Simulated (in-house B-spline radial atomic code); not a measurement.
**Pa⁶⁹⁺: ionisation energy by several methods**

Wanted: one ionisation energy, Pa⁶⁹⁺ to configuration [Ar] 3d3, up the ladder of functionals.

Method: non-relativistic, several functionals, spin-polarised, exact exchange averaged over the configuration; spherical all-electron atom at the radial basis limit. Code: in-house B-spline radial atomic code version 1.

## Step 1: The system

* element: protactinium (Z = 91)
* charge: +69
* electrons: 22
* configuration: [Ar] 3d4
* nucleus: point

The outer shells:

[Ar] 3d4
```
[Ar] core
3d [↑ ][↑ ][↑ ][↑ ][  ]
```

Where spins are not typed, each open shell is filled with up spins first.

## Step 2: PBE0

Input settings:

```ini
Z = 91
electrons = 22.0
configuration = [Ar] 3d4
hamiltonian = nr
method = pbe0
spin_polarised = True
exact_exchange = averaged over the configuration
```

Launch:

```
$ python run_scf.py task.json out
```

task.json lists these runs, among others, and the program works through them in turn.

Main fields of the result record, rounded:

```text
{
  "status": "converged",
  "scf [iteration, energy, orbital gradient]": [
    [1, -19826.8520776, 17.2],
    [2, -19912.6283846, 0.78],
    [3, -19913.0514087, 0.361],
    [4, -19913.1410506, 0.167],
    [5, -19913.164932, 0.0134],
    [6, -19913.1650897, 4.77e-05],
    [7, -19913.1650897, 4.05e-07]
  ],
  "energy [hartree]": {"total": -19913.1650897, "kinetic": 19912.0252789, "nuclear": -41892.6425092, "coulomb": 2299.08059572, "exact_exchange": -57.1871536693, "xc": -174.441301408},
  "orbitals [hartree, bohr; first row names the columns]": [
    ["name", "occ", "eps", "<r>", "<r^2>", "<1/r>", "r_max", "density_at_nucleus", "spin_orbit_zeta"],
    ["1s up", 1.0, -3805.9467, 0.016617, 0.00036882, 90.449, 0.011034, 237030.0, "-"],
    ["1s down", 1.0, -3805.9226, 0.016616, 0.0003688, 90.45, 0.011034, 237040.0, "-"],
    ["2s up", 1.0, -812.84943, 0.069119, 0.0055886, 21.584, 0.05953, 26949.0, "-"],
    ["2s down", 1.0, -811.47133, 0.069055, 0.0055785, 21.608, 0.059487, 27014.0, "-"],
    ["2p up", 3.0, -793.53946, 0.058299, 0.0041029, 21.585, 0.046086, "-", 65.051],
    ["2p down", 3.0, -792.43938, 0.058221, 0.0040913, 21.61, 0.046044, "-", 65.226],
    ["3s up", 1.0, -322.59594, 0.16449, 0.030729, 8.9703, 0.1564, 6964.9, "-"],
    ["3s down", 1.0, -321.49473, 0.1648, 0.030836, 8.9414, 0.15655, 6912.4, "-"],
    ["3p up", 3.0, -314.39893, 0.15515, 0.02772, 8.9252, 0.14606, "-", 16.558],
    ["3p down", 3.0, -313.05625, 0.15551, 0.027841, 8.8926, 0.14625, "-", 16.406],
    ["3d up", 4.0, -300.86294, 0.13332, 0.020465, 8.829, 0.11276, "-", 2.8251]
  ],
  "sum_r [bohr^k]": {"-1": 460.3587, "1": 2.315509, "2": 0.3465963},
  "density_at_nucleus [bohr^-3]": 541914.0,
  "spin_density_at_nucleus [bohr^-3]": -17.3913,
  "mass_velocity [hartree]": -5804.49,
  "darwin [hartree]": 4124.985,
  "radius_at_0.001 [bohr]": 0.5046,
  "radius_enclosing_fraction [bohr]": {"0.5": 0.09494, "0.9": 0.1994, "0.99": 0.2838},
  "slater [hartree]": {
    "F0(3p up,3p up)": 5.7913,
    "F2(3p up,3p up)": 2.9163,
    "F0(3p up,3p down)": 5.7843,
    "F2(3p up,3p down)": 2.9144,
    "F0(3p up,3d up)": 6.1534,
    "F2(3p up,3d up)": 2.9294,
    "G1(3p up,3d up)": 2.9625,
    "G3(3p up,3d up)": 2.0273,
    "F0(3p down,3p down)": 5.7773,
    "F2(3p down,3p down)": 2.9126,
    "F0(3p down,3d up)": 6.145,
    "F2(3p down,3d up)": 2.9258,
    "F0(3d up,3d up)": 6.7812,
    "F2(3d up,3d up)": 3.5338,
    "F4(3d up,3d up)": 2.293
  },
  "ionisation_energy [hartree]": 303.200226
}
```

Wall time 0.27 s (1 thread, shared host).

The run also solves the next ion with the same method; the record keeps the difference, ionisation_energy. radius_at_0.001 is where the density falls to 0.001 electrons per bohr³.

Radial density 4πr²n(r) and radial functions P(r) = rR(r):

```tsv
r (bohr)	4πr²n	3p down	3d up
0.000992	5.594	0.0075	0.0000
0.00139	10.22	0.0145	0.0001
0.00194	18.01	0.0276	0.0003
0.00271	30.55	0.0521	0.0009
0.00379	49.13	0.0969	0.0023
0.00530	73.17	0.1767	0.0060
0.00741	98.16	0.3132	0.0153
0.0104	115.1	0.5361	0.0387
0.0145	115.9	0.8570	0.0930
0.0202	108.2	1.2579	0.2129
0.0283	116.6	1.6275	0.4631
0.0395	146.0	1.6781	0.9149
0.0553	148.2	1.0285	1.6117
0.0773	104.3	-0.4587	2.4029
0.108	90.53	-2.1649	2.8654
0.151	92.57	-2.8374	2.5179
0.211	40.90	-1.9646	1.4536
0.295	4.857	-0.6851	0.4680
0.413	0.09778	-0.0979	0.0660
0.577	0.0001843	-0.0043	0.0030
```

Clear maxima of the radial density (full grid of the record): 0.012, 0.047, 0.13 bohr.

X-ray form factor of the spherical density:

```tsv
sinθ/λ (1/Å)	f (electrons)
0	22.000
0.1	21.974
0.2	21.898
0.3	21.772
0.4	21.597
0.6	21.107
0.8	20.447
1	19.642
1.4	17.710
1.8	15.553
2.5	11.897
4	6.891
6	4.572
```

## Step 3: BHandHLYP

The settings differ from step 2 so:

```diff
@@ -4,3 +4,3 @@
 hamiltonian = nr
-method = pbe0
+method = bhandhlyp
 spin_polarised = True
```

Main fields:

```text
{
  "status": "converged",
  "scf [iteration, energy, orbital gradient]": [
    [1, -19827.7079901, 17.2],
    [2, -19913.6485183, 0.71],
    [3, -19913.9956057, 0.328],
    [4, -19914.0703594, 0.152],
    [5, -19914.0907357, 0.0113],
    [6, -19914.0908444, 2.75e-05],
    [7, -19914.0908444, 5.98e-07]
  ],
  "energy [hartree]": {"total": -19914.0908444, "kinetic": 19912.9545567, "nuclear": -41893.5981193, "coulomb": 2298.26739342, "exact_exchange": -114.379792029, "xc": -117.334883191},
  "orbitals [hartree, bohr; first row names the columns]": [
    ["name", "occ", "eps", "<r>"],
    ["1s up", 1.0, -3812.3063, 0.016616],
    ["1s down", 1.0, -3812.2719, 0.016616],
    ["2s up", 1.0, -815.44544, 0.069106],
    ["2s down", 1.0, -813.84947, 0.069031],
    ["2p up", 3.0, -795.86532, 0.0583],
    ["2p down", 3.0, -794.49069, 0.058202],
    ["3s up", 1.0, -323.74178, 0.16444],
    ["3s down", 1.0, -322.44961, 0.16478],
    ["3p up", 3.0, -315.37306, 0.15514],
    ["3p down", 3.0, -313.71894, 0.15556],
    ["3d up", 4.0, -301.72173, 0.13333]
  ],
  "sum_r [bohr^k]": {"-1": 460.3692, "1": 2.315488, "2": 0.3465899},
  "ionisation_energy [hartree]": 303.251911
}
```

It took 0.35 s on 1 thread, shared host.

## Step 4: TPSSh

The settings differ from step 3 so:

```diff
@@ -4,3 +4,3 @@
 hamiltonian = nr
-method = bhandhlyp
+method = tpssh
 spin_polarised = True
```

Main fields:

```text
{
  "status": "converged",
  "scf [iteration, energy, orbital gradient]": [
    [1, -19913.6296962, 0.147],
    [2, -19913.632161, 0.00143],
    [3, -19913.6321615, 0.000697],
    [4, -19913.6321616, 0.000339],
    [5, -19913.6321616, 1.48e-05],
    [6, -19913.6321616, 4.81e-07]
  ],
  "energy [hartree]": {"total": -19913.6321616, "kinetic": 19912.4884035, "nuclear": -41892.9569267, "coulomb": 2299.43645791, "exact_exchange": -22.874651414, "xc": -209.725444974},
  "orbitals [hartree, bohr; first row names the columns]": [
    ["name", "occ", "eps", "<r>"],
    ["1s up", 1.0, -3803.9311, 0.016613],
    ["1s down", 1.0, -3803.9242, 0.016613],
    ["2s up", 1.0, -811.54377, 0.069112],
    ["2s down", 1.0, -810.38327, 0.069052],
    ["2p up", 3.0, -792.23598, 0.058298],
    ["2p down", 3.0, -791.34387, 0.058232],
    ["3s up", 1.0, -322.09003, 0.16447],
    ["3s down", 1.0, -321.0782, 0.16478],
    ["3p up", 3.0, -313.89994, 0.15516],
    ["3p down", 3.0, -312.69422, 0.15552],
    ["3d up", 4.0, -300.32552, 0.13335]
  ],
  "sum_r [bohr^k]": {"-1": 460.3622, "1": 2.315675, "2": 0.3466388},
  "ionisation_energy [hartree]": 303.138957
}
```

It took 0.27 s on 1 thread, shared host.

Meta-GGA runs start from a PBE run whose iterations are not counted.

## Step 5: Results

| method | rung | total energy (hartree) | ΔSCF (eV) | −ε highest (eV) | ΔSCF less tabulated (eV) |
| --- | --- | --- | --- | --- | --- |
| PBE0 | global hybrid | -19913.1651 | 8250.50 | 8186.90 (3d up) | -159.50 |
| BHandHLYP | global hybrid | -19914.0908 | 8251.90 | 8210.27 (3d up) | -158.10 |
| TPSSh | global hybrid | -19913.6322 | 8248.83 | 8172.27 (3d up) | -161.17 |

Tables give 8410 ± 50 eV (tabulated theoretical; NIST Atomic Spectra Database) for the ionisation energy. BHandHLYP misses by -158.10 eV, the least, and TPSSh by -161.17 eV (1.9 %), the most. All methods miss on the same side by much the same amount, which points to something that they share. These runs lack relativity altogether, which can outweigh the gaps between the methods, so the nearest may be so by luck. These runs leave out relativity, which matters at this nuclear charge. Open shells are averaged (over orientations, and over spins where the run is restricted), while tables refer to the lowest levels.

What each method cost (CPU seconds, one thread, shared host; runs marked * also made radial tables):

| method | CPU time | miss (eV) |
| --- | --- | --- |
| PBE0* | 0.27 s | -159.50 |
| TPSSh | 0.27 s | -161.17 |
| BHandHLYP | 0.34 s | -158.10 |
